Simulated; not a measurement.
# Ga2I3: one candidate structure, part 2 of 4

Where does Ga2I3 go from the start given, structure listed in a database for this formula (P2_1/c, No. 14)?

DFT PBE, scalar-relativistic, plane waves, PAW. The steps go on from the part before.

**3. Relaxing cell and atoms**

File input.yaml:

```yaml
crystal:
  lattice:
    - [7.7629274836, 0.0, 0.0]
    - [0.0, 8.5939961, 0.0]
    - [-7.3875842638, 0.0, 11.8493520478]
  atoms:
    - { symbol: Ga, position: [0.12321331, 0.40470314, 0.55979397] }
    - { symbol: Ga, position: [0.72834805, 0.11103715, 0.19470976] }
    - { symbol: Ga, position: [0.27165195, 0.61103715, 0.30529024] }
    - { symbol: Ga, position: [0.12321331, 0.09529686, 0.05979397] }
    - { symbol: Ga, position: [0.87678669, 0.90470314, 0.94020603] }
    - { symbol: Ga, position: [0.27165195, 0.88896285, 0.80529024] }
    - { symbol: Ga, position: [0.72834805, 0.38896285, 0.69470976] }
    - { symbol: Ga, position: [0.87678669, 0.59529686, 0.44020603] }
    - { symbol: I, position: [0.4028527, 0.9799273, 0.2542836] }
    - { symbol: I, position: [0.5971473, 0.4799273, 0.2457164] }
    - { symbol: I, position: [0.6838772, 0.70484019, 0.53516269] }
    - { symbol: I, position: [0.6838772, 0.79515981, 0.03516269] }
    - { symbol: I, position: [0.4028527, 0.5200727, 0.7542836] }
    - { symbol: I, position: [0.95192357, 0.33028571, 0.09470931] }
    - { symbol: I, position: [0.5971473, 0.0200727, 0.7457164] }
    - { symbol: I, position: [0.04807643, 0.83028571, 0.40529069] }
    - { symbol: I, position: [0.95192357, 0.16971429, 0.59470931] }
    - { symbol: I, position: [0.3161228, 0.29515981, 0.46483731] }
    - { symbol: I, position: [0.3161228, 0.20484019, 0.96483731] }
    - { symbol: I, position: [0.04807643, 0.66971429, 0.90529069] }
basis:
  ecutwfc: 420
kpoints:
  mp_grid: { grid: [4, 4, 4] }
hamiltonian:
  xc: pbe
scf:
  occupations: { method: gaussian, width: 0.02 }
output:
  forces: true
  stress: true
  eigenvalues: true
  write_density: true
  write_potential: true
  elf: true
  volumetric_format: npy
relax:
  adjacent_minimum: "off"
  f_tol: 0.01
  max_steps: 80
  cell: { stress_tol: 0.05 }
```

The run is started by

```bash
$ dft run input.yaml --threads 4 --pin off --max-ram 10240MiB --backend cpu --events-out ev --progress --plain --runs-dir out
```

Output:

```text
Warning: RAYON_NUM_THREADS=4 ignored (pool sized by the plan → 4); use --threads N
Engine: dft, x86_64-unknown-linux-gnu
Pseudopotentials: kind: paw
Pseudopotential: Ga, paw, valence charge 13, recommended cutoff 420 eV (normal), Ga.paw
Pseudopotential: I, paw, valence charge 17, recommended cutoff 420 eV (normal), I.paw
Functional definition: PBE
  parameter kappa = 0.804
  parameter beta = 0.06672455060314922
  exchange = pbe_x(kappa = kappa, mu = beta*pi^2/3)
  correlation = pbe_c(beta = beta)
Crystal: 20 atoms, lattice volume = 790.524 Å³
Basis set: ecut = 420 eV, 15443 PW (Γ), exchange–correlation on 108×120×192 points (8 copies of the dense FFT grid, shifted against one another)
Bands: 185, of which v1, the nominal top of the filled ones, is band 154 counted from 1 (153 counted from 0)
Symmetry: 4 space group operations
Space group: P21/c (ITA 14), of the structure as read, at distance tolerance 9.2e-5 Å
k-points: 30 of 64
Non-local potential: Ga, projectors of the file, l = 0: 2, l = 1: 2, l = 2: 3, l = 3: 1
Non-local potential: I, projectors of the file, l = 0: 2, l = 1: 2, l = 2: 2, l = 3: 2
PAW form: soft (Blöchl's): semilocal exchange-correlation on the pseudo side does not see the compensation charge
PAW one-centre angular grid: Ga, 590 points (default); XC on 64 Gauss nodes
PAW one-centre angular grid: I, 590 points (default); XC on 64 Gauss nodes
Initial density: superposition of atomic densities (neutral atoms: chi_scale 0, normalization atom), corrected by the library's trained network
Initial wavefunctions: pseudopotential atomic-orbital guess
Functional: x = pbe(κ = 0.804, μ = 0.2195149727645171), c = pbe(β = 0.06672455060314922)
SCF iter   1: F=—  HF=-120427.918700 eV  |F-HF|=—  |Δ(HF+E_count)|=         —  Δρ=1.69e-3  dr2=3.65e-2  ethr=1.77e-3  ⟨swp⟩=6.0  Hψ=20766  notcnv=0  defer=311
preconditioner: auto → Resta (q_TF=auto, 2.332 Å⁻¹)  ε∞=2.9  [insulator: Δε(μ)=2.244 eV  Ē_g=13.110 eV  σ=0.020 eV  W_gap=1.00  n_scr=166 (ndim 8)  ℏωp=18.1 eV  f_vac=0.159  D(μ)=0.00/eV (n_scr^D=0)  ε∞_Penn≈2.9]
SCF iter   2: F=—  HF=-120427.905289 eV  |F-HF|=—  |Δ(HF+E_count)|=   1.34e-2  Δρ=8.15e-4  dr2=8.38e-3  ethr=1.18e-5  ⟨swp⟩=2.1  Hψ=11178  notcnv=0  defer=765
SCF iter   3: F=—  HF=-120427.905953 eV  |F-HF|=—  |Δ(HF+E_count)|=   6.64e-4  Δρ=3.00e-4  dr2=8.65e-4  ethr=2.72e-6  ⟨swp⟩=2.8  Hψ=9527  notcnv=0  defer=765
SCF iter   4: F=—  HF=-120427.906099 eV  |F-HF|=—  |Δ(HF+E_count)|=   1.46e-4  Δρ=1.16e-4  dr2=1.58e-4  ethr=2.81e-7  ⟨swp⟩=2.5  Hψ=9405  notcnv=0  defer=765
SCF iter   5: F=—  HF=-120427.906263 eV  |F-HF|=—  |Δ(HF+E_count)|=   1.64e-4  Δρ=5.53e-5  dr2=2.64e-5  ethr=5.14e-8  ⟨swp⟩=2.0  Hψ=9405  notcnv=0  defer=765
SCF iter   6: F=—  HF=-120427.906299 eV  |F-HF|=—  |Δ(HF+E_count)|=   3.64e-5  Δρ=2.40e-5  dr2=4.04e-6  ethr=8.57e-9  ⟨swp⟩=2.0  Hψ=7605  notcnv=0  defer=765
SCF iter   7: F=—  HF=-120427.906303 eV  |F-HF|=—  |Δ(HF+E_count)|=   4.21e-6  Δρ=6.83e-6  dr2=5.54e-7  ethr=1.31e-9  ⟨swp⟩=2.0  Hψ=7605  notcnv=0  defer=765
SCF iter   8: F=-120427.906304 eV  HF=-120427.906304 eV  |F-HF|=4.61e-8  |Δ(HF+E_count)|=   8.64e-7  Δρ=2.37e-6  dr2=4.56e-8  ethr=3.25e-11  ⟨swp⟩=19.5  Hψ=47424  notcnv=0
SCF 1 converged in 8 iterations: F = -120427.906304 eV  dr2 = 4.56e-8
relax step   1: F+E_penalty+E_count = -120427.90630420 eV  Δ(F+E_penalty+E_count) = +0.000e0 eV  max|allowed force component| = 1.549e-1 eV/Å  Δτ_max = 0.0000 Å  P = +0.825 GPa  Ω = 790.524 Å³  (8 SCF iters, dr2 threshold 1.00e-7 eV, accepted)
[... from here on, the SCF cycles and remarks between the steps are left out ...]
relax step   2: F+E_penalty+E_count = -120427.99378455 eV  Δ(F+E_penalty+E_count) = -8.748e-2 eV  max|allowed force component| = 5.177e-2 eV/Å  Δτ_max = 0.0572 Å  P = +0.161 GPa  Ω = 821.777 Å³  energy of the carried Pulay correction = -3.727e-3 eV  (7 SCF iters, dr2 threshold 2.00e-6 eV, accepted)
relax step   3: F+E_penalty+E_count = -120428.01378395 eV  Δ(F+E_penalty+E_count) = -2.000e-2 eV  max|allowed force component| = 2.139e-2 eV/Å  Δτ_max = 0.0459 Å  P = -0.027 GPa  Ω = 841.260 Å³  energy of the carried Pulay correction = -5.978e-3 eV  (7 SCF iters, dr2 threshold 1.67e-7 eV, accepted)
relax step   4: F+E_penalty+E_count = -120428.02344127 eV  Δ(F+E_penalty+E_count) = -9.657e-3 eV  max|allowed force component| = 2.701e-2 eV/Å  Δτ_max = 0.0691 Å  P = -0.077 GPa  Ω = 858.833 Å³  energy of the carried Pulay correction = -7.963e-3 eV  (9 SCF iters, dr2 threshold 2.86e-8 eV, accepted)
relax step   5: F+E_penalty+E_count = -120428.02592287 eV  Δ(F+E_penalty+E_count) = -2.482e-3 eV  max|allowed force component| = 3.949e-2 eV/Å  Δτ_max = 0.0973 Å  P = -0.106 GPa  Ω = 873.910 Å³  energy of the carried Pulay correction = -9.633e-3 eV  (9 SCF iters, dr2 threshold 5.01e-8 eV, accepted)
relax step   6: F+E_penalty+E_count = -120428.03440482 eV  Δ(F+E_penalty+E_count) = -8.482e-3 eV  max|allowed force component| = 1.494e-2 eV/Å  Δτ_max = 0.0429 Å  P = -0.057 GPa  Ω = 871.470 Å³  energy of the carried Pulay correction = -9.364e-3 eV  (7 SCF iters, dr2 threshold 9.74e-8 eV, accepted)
relax step   7: F+E_penalty+E_count = -120428.04249929 eV  Δ(F+E_penalty+E_count) = -8.094e-3 eV  max|allowed force component| = 2.049e-2 eV/Å  Δτ_max = 0.0370 Å  P = +0.003 GPa  Ω = 863.860 Å³  energy of the carried Pulay correction = -8.523e-3 eV  (8 SCF iters, dr2 threshold 3.19e-8 eV, accepted)
relax step   8: F+E_penalty+E_count = -120428.04056298 eV  Δ(F+E_penalty+E_count) = +1.936e-3 eV  max|allowed force component| = 6.548e-2 eV/Å  Δτ_max = 0.0276 Å  P = +0.009 GPa  Ω = 867.060 Å³  energy of the carried Pulay correction = -8.878e-3 eV  (8 SCF iters, dr2 threshold 2.62e-8 eV, rejected (line search))
relax step   9: F+E_penalty+E_count = -120428.04343542 eV  Δ(F+E_penalty+E_count) = -9.361e-4 eV  max|allowed force component| = 7.559e-3 eV/Å  Δτ_max = 0.0131 Å  P = +0.005 GPa  Ω = 864.982 Å³  energy of the carried Pulay correction = -8.647e-3 eV  (10 SCF iters, accepted)
relax step  10: F+E_penalty+E_count = -120428.04440075 eV  Δ(F+E_penalty+E_count) = -9.653e-4 eV  max|allowed force component| = 1.424e-2 eV/Å  Δτ_max = 0.0532 Å  P = +0.002 GPa  Ω = 868.584 Å³  energy of the carried Pulay correction = -9.046e-3 eV  (10 SCF iters, accepted)
relax step  11: F+E_penalty+E_count = -120428.04465033 eV  Δ(F+E_penalty+E_count) = -2.496e-4 eV  max|allowed force component| = 8.028e-3 eV/Å  Δτ_max = 0.0218 Å  P = +0.002 GPa  Ω = 870.203 Å³  energy of the carried Pulay correction = -9.225e-3 eV  (7 SCF iters, dr2 threshold 1.27e-8 eV, accepted)
relax step  12: F+E_penalty+E_count = -120428.04480370 eV  Δ(F+E_penalty+E_count) = -1.534e-4 eV  max|allowed force component| = 6.901e-3 eV/Å  Δτ_max = 0.0240 Å  P = -0.004 GPa  Ω = 872.206 Å³  energy of the carried Pulay correction = -9.445e-3 eV  (10 SCF iters, accepted)
relax step  13: F+E_penalty+E_count = -120428.04490800 eV  Δ(F+E_penalty+E_count) = -1.043e-4 eV  max|allowed force component| = 5.593e-3 eV/Å  Δτ_max = 0.0108 Å  P = -0.005 GPa  Ω = 872.754 Å³  energy of the carried Pulay correction = -9.505e-3 eV  (9 SCF iters, accepted)
relax step  14: F+E_penalty+E_count = -120428.05613315 eV  Δ(F+E_penalty+E_count) = -1.123e-2 eV  max|allowed force component| = 5.330e-3 eV/Å  Δτ_max = 0.0000 Å  P = +0.007 GPa  Ω = 872.754 Å³  stress off target by 2.15e-2 GPa  SCF on the basis re-selected at this cell (its energy is not comparable with the rows above)  (10 SCF iters)
basis re-selected at this cell: Δ(F+E_penalty+E_count) = -1.123e-2 eV, ΔP = +0.012 GPa vs the last step (what re-selecting the basis moved, of the pressure what is left beyond the Pulay correction that the steps carried, after the strain that the cell walked since its last selection, with what the two solves' SCF thresholds leave and, on support functions, any second-order correction that the steps lacked; it is no measure of the basis error at this ecutwfc). The dense FFT grid was sized anew with the basis: this SCF ran on 54×60×100 points, the steps before it on 54×60×96, so part of this shift can come from that change (see relax.cell in the input reference). This SCF's stress stands 2.15e-2 GPa from its target on what of the cell is left free (relax.cell.stress_tol is 5.00e-2 GPa) and its largest allowed force component is 5.33e-3 eV/Å (relax.f_tol is 1.00e-2 eV/Å): within both
SCF converged after 10 iterations
Free energy (F): -120428.056133 eV
Harris-Foulkes:  -120428.056133 eV  (|F-HF|=7.28e-11)
Internal energy: -120428.056133 eV  (E = F + TS)
E sigma→0 (E₀):  -120428.056133 eV
Fermi energy:    4.048263 eV
--- Per-component energies (eV) ---
  E_band       = -5950.081438
  E_kinetic    = 3163.788159
  E_local      = -47868.879615  (includes V_loc(G=0)·N_el)
  E_nonlocal   = 2285.816910
  E_hartree    = 23345.966245
  E_xc         = -2079.875076
  E_vxc        = -1990.102018  (∫ρ·V_xc dr)
  E_paw        = -73672.793493  (= ΣΔE_a)
  E_vpaw       = -8232.636360  (= ΣTr[D̂ρ^β])
  E_aug_tail   = -0.000959  (compensation charges beyond the density's cutoff)
  E_ewald      = -25602.078304
  E_smearing   = -0.000000  (= −TS)
  E_closure    = 0.000000  (closes the sum)
  Σ components = -120428.056133   (vs F -120428.056133, Δ=0.00e0)
--- Forces (eV/Å), atoms counted from 1 ---
  atom   1  Ga     0.00493374     0.00100052    -0.00153280
  atom   2  Ga    -0.00017918    -0.00305767    -0.00079619
  atom   3  Ga     0.00017918    -0.00305767     0.00079619
  atom   4  Ga     0.00493374    -0.00100052    -0.00153280
  atom   5  Ga    -0.00493374     0.00100052     0.00153280
  atom   6  Ga     0.00017918     0.00305767     0.00079619
  atom   7  Ga    -0.00017918     0.00305767    -0.00079619
  atom   8  Ga    -0.00493374    -0.00100052     0.00153280
  atom   9  I     -0.00019675     0.00239871    -0.00373400
  atom  10  I      0.00019675     0.00239871     0.00373400
  atom  11  I      0.00207976    -0.00533022    -0.00228839
  atom  12  I      0.00207976     0.00533022    -0.00228839
  atom  13  I     -0.00019675    -0.00239871    -0.00373400
  atom  14  I     -0.00305541     0.00528063     0.00136942
  atom  15  I      0.00019675    -0.00239871     0.00373400
  atom  16  I      0.00305541     0.00528063    -0.00136942
  atom  17  I     -0.00305541    -0.00528063     0.00136942
  atom  18  I     -0.00207976     0.00533022     0.00228839
  atom  19  I     -0.00207976    -0.00533022     0.00228839
  atom  20  I      0.00305541    -0.00528063    -0.00136942
  max |Σ_I F_I| component: 2.60e-18 eV/Å
--- Stress (GPa, compression-positive) ---
        0.002035      -0.000000       0.007196
       -0.000000      -0.000656      -0.000000
        0.007196      -0.000000       0.018838
  P = ⅓ Tr σ = 0.0067 GPa (0.067 kbar)
--- Band table (eV; the first three rows and the last of 30) ---
  k-point 0: bands = ["-41.2418", "-41.2418", "-41.2418", "-41.2418", "-41.2089", "-41.2089", "-41.2089", "-41.2089", "-41.1993", "-41.1993", "-41.1992", "-41.1992", "-41.1529", "-41.1528", "-41.1528", "-41.1528", "-41.1274", "-41.1274", "-41.1274", "-41.1274", "-41.1028", "-41.1028", "-41.1028", "-41.1028", "-41.1024", "-41.1024", "-41.1023", "-41.1023", "-41.0831", "-41.0831", "-41.0831", "-41.0831", "-41.0720", "-41.0719", "-41.0719", "-41.0719", "-41.0378", "-41.0377", "-41.0377", "-41.0377", "-41.0077", "-41.0077", "-41.0077", "-41.0077", "-40.9865", "-40.9865", "-40.9865", "-40.9865", "-40.9830", "-40.9830", "-40.9830", "-40.9830", "-40.8955", "-40.8955", "-40.8955", "-40.8955", "-40.8939", "-40.8939", "-40.8939", "-40.8939", "-11.4790", "-11.4790", "-11.3968", "-11.3966", "-11.3915", "-11.3915", "-11.3654", "-11.3648", "-11.3608", "-11.3605", "-11.3043", "-11.3043", "-11.3018", "-11.3018", "-11.1895", "-11.1894", "-11.1853", "-11.1851", "-11.0900", "-11.0899", "-10.8089", "-10.8084", "-10.8042", "-10.8029", "-10.8015", "-10.8012", "-10.8003", "-10.7995", "-10.7993", "-10.7986", "-10.7970", "-10.7965", "-10.7952", "-10.7950", "-10.7950", "-10.7948", "-10.7923", "-10.7922", "-10.7922", "-10.7921", "-9.1724", "-9.0058", "-8.9506", "-8.8398", "-8.6098", "-8.5936", "-8.5846", "-8.5410", "-8.5042", "-8.4976", "-8.4806", "-8.4622", "-3.2578", "-3.1720", "-1.9687", "-1.8188", "-1.5508", "-1.4193", "-1.0974", "-1.0001", "0.0791", "0.0818", "0.2429", "0.3167", "0.3601", "0.3785", "0.7952", "0.8284", "0.8482", "0.8940", "1.1169", "1.1412", "1.1818", "1.2758", "1.3762", "1.5396", "1.5464", "1.5597", "1.7545", "1.7587", "1.8283", "1.8594", "2.0112", "2.0454", "2.0558", "2.1260", "2.1283", "2.1932", "2.2938", "2.3632", "2.5425", "2.6426", "2.9310", "2.9863", "5.1966", "5.2595", "5.9223", "6.0149", "6.3707", "6.4559", "6.5437", "6.6163", "6.6542", "6.7296", "6.7819", "7.0522", "7.0733", "7.1914", "7.2492", "7.3900", "7.4978", "7.5736", "7.6863", "7.8311", "8.4054", "8.6330", "8.7757", "8.8643", "9.0275", "9.3102", "9.3389", "9.5747", "9.6937", "9.8153", "9.8549"]
[... 3 lines left out ...]
--- Relaxed structure (13 steps of the walk, 12 accepted, 1 SCFs on fresh bases) ---
  F+E_penalty+E_count = -120428.05613315 eV   max|allowed force component| = 5.330e-3 eV/Å   (the final SCF, on the basis selected at the relaxed cell)
  cell:  # Å, volume = 872.7538 Å³
    - [8.015532987268692, 0.0, 0.21294874954603685]
    - [0.0, 8.531772125065629, 0.0]
    - [-7.302930599438714, 0.0, 12.568023047231893]
  atoms:
    - { symbol: Ga, position: [0.12485493070022718, 0.4128220539491534, 0.5622727885747776] }
    - { symbol: Ga, position: [0.706578336585068, 0.0804892841545447, 0.1838879317563576] }
    - { symbol: Ga, position: [0.2934216634149323, 0.5804892841545447, 0.3161120682436425] }
    - { symbol: Ga, position: [0.12485493070022705, 0.08717794605084676, 0.06227278857477737] }
    - { symbol: Ga, position: [0.8751450692997734, 0.9128220539491533, 0.9377272114252232] }
    - { symbol: Ga, position: [0.2934216634149322, 0.9195107158454555, 0.8161120682436426] }
    - { symbol: Ga, position: [0.706578336585068, 0.4195107158454554, 0.6838879317563578] }
    - { symbol: Ga, position: [0.875145069299773, 0.5871779460508469, 0.43772721142522264] }
    - { symbol: I, position: [0.38051142186868137, 0.9449710953187388, 0.23423848096524244] }
    - { symbol: I, position: [0.6194885781313189, 0.44497109531873863, 0.2657615190347577] }
    - { symbol: I, position: [0.6732329745411387, 0.7108056999181783, 0.5219986277594986] }
    - { symbol: I, position: [0.673232974541139, 0.7891943000818219, 0.02199862775949845] }
    - { symbol: I, position: [0.3805114218686812, 0.5550289046812616, 0.7342384809652425] }
    - { symbol: I, position: [0.9835589193984923, 0.32097018718733444, 0.12078837564866064] }
    - { symbol: I, position: [0.6194885781313191, 0.05502890468126148, 0.7657615190347582] }
    - { symbol: I, position: [0.01644108060150823, 0.8209701871873344, 0.37921162435133937] }
    - { symbol: I, position: [0.9835589193984919, 0.17902981281266564, 0.6207883756486607] }
    - { symbol: I, position: [0.3267670254588614, 0.2891943000818215, 0.4780013722405019] }
    - { symbol: I, position: [0.32676702545886094, 0.21080569991817852, 0.9780013722405015] }
    - { symbol: I, position: [0.016441080601508395, 0.6790298128126658, 0.8792116243513399] }
```

Run time: 13 min. Hardware: 4 threads of Intel Xeon 6975P-C (Granite Rapids), shared host; peak memory 5.2 GiB.

The steps of the relaxation:

```
step  energy from step 1 (eV/cell)  largest force component (eV/Å)  pressure (GPa)  volume (Å³)
   1                        0.0000                          0.1549            0.83       790.52
   2                       -0.0875                          0.0518            0.16       821.78
   3                       -0.1075                          0.0214           -0.03       841.26
   4                       -0.1171                          0.0270           -0.08       858.83
   5                       -0.1196                          0.0395           -0.11       873.91
   6                       -0.1281                          0.0149           -0.06       871.47
   7                       -0.1362                          0.0205            0.00       863.86
   8                       -0.1343                          0.0655            0.01       867.06
   9                       -0.1371                          0.0076            0.00       864.98
  10                       -0.1381                          0.0142            0.00       868.58
  11                       -0.1383                          0.0080            0.00       870.20
  12                       -0.1385                          0.0069            0.00       872.21
  13                       -0.1386                          0.0056           -0.01       872.75
  14                       -0.1498                          0.0053            0.01       872.75
```

Step 1 is the start. Step 14 repeats the geometry before it on a plane-wave basis chosen anew for that cell, so its energy need not be comparable with the rows above. Step 8 was tried and not accepted.

|  | before | after | change |
| --- | --- | --- | --- |
| a (Å) | 7.763 | 8.018 | +3.3 % |
| b (Å) | 8.594 | 8.532 | -0.7 % |
| c (Å) | 13.964 | 14.536 | +4.1 % |
| β (°) | 121.94 | 118.64 | -2.7 % |
| volume (Å³/atom) | 39.53 | 43.64 | +10.4 % |
| shortest distance (Å) | 2.398 | 2.455 | +2.4 % |
| space group (0.01 Å) | P2_1/c | P2_1/c | same |


Forces and stress were held to the start's 4 operations: a distortion of lower symmetry was not tested.

Density in a lattice plane of the grid's cell (edges 8.02 and 14.54 Å, at 0.080 of the third edge), which holds Ga.

Values in e/Å³, 12 rows by 6 columns:
```
 0.05  0.11  0.22  0.02  0.04  0.10
 0.01  0.04  0.09  0.10  0.90  0.15
 0.03  0.07  0.04  0.90  5.04  0.05
 0.59  0.14  0.02  0.25  0.09  0.04
 0.61  0.03  0.01  0.02  0.01  0.22
 0.03  0.01  0.05  0.01  0.01  0.06
 0.01  0.02  0.03  0.01  0.00  0.01
 0.01  0.01  0.03  0.07  0.01  0.02
 0.01  0.02  0.32  0.19  0.19  0.30
 0.04  0.13  0.25  0.08 16.53  0.17
 0.16 13.78  0.11  0.10  0.10  0.03
 0.41  0.26  0.45  0.09  0.02  0.04
```
Columns run along the first of these edges and rows up along the second, over one cell in 6 and 12 even steps from the bottom left corner. Atoms in the plane (fractional): Ga at (0.71, 0.18), Ga at (0.12, 0.06).

ELF in the same plane.

Ten even steps from '0' (0.00) to '9' (0.82):
```
63388971000136
00477410034421
00112212888840
00023239746860
12211187338910
89720288789106
78930157750078
89700000000688
97001220002899
20015751001686
00025520000000
00011000000000
00000156400000
00005999502431
00038998234454
00158873331241
11236511312420
23122112334101
30025774100002
43368895000026
```
Columns run along the first of these edges and rows up along the second, over one cell in 14 and 20 even steps from the bottom left corner. Atoms in the plane (fractional): Ga at (0.71, 0.18), Ga at (0.12, 0.06).

Both are smooth fields of the valence electrons: close to the nuclei they are not physical.

Outside the cores ELF peaks at 0.84 beside I, off the lines to its neighbours, 1.4 Å from I; 0.73 on the Ga–Ga line, 1.3 Å from Ga; 0.73 between the atoms, 1.3 Å from Ga.

[end of part 2 of 4]
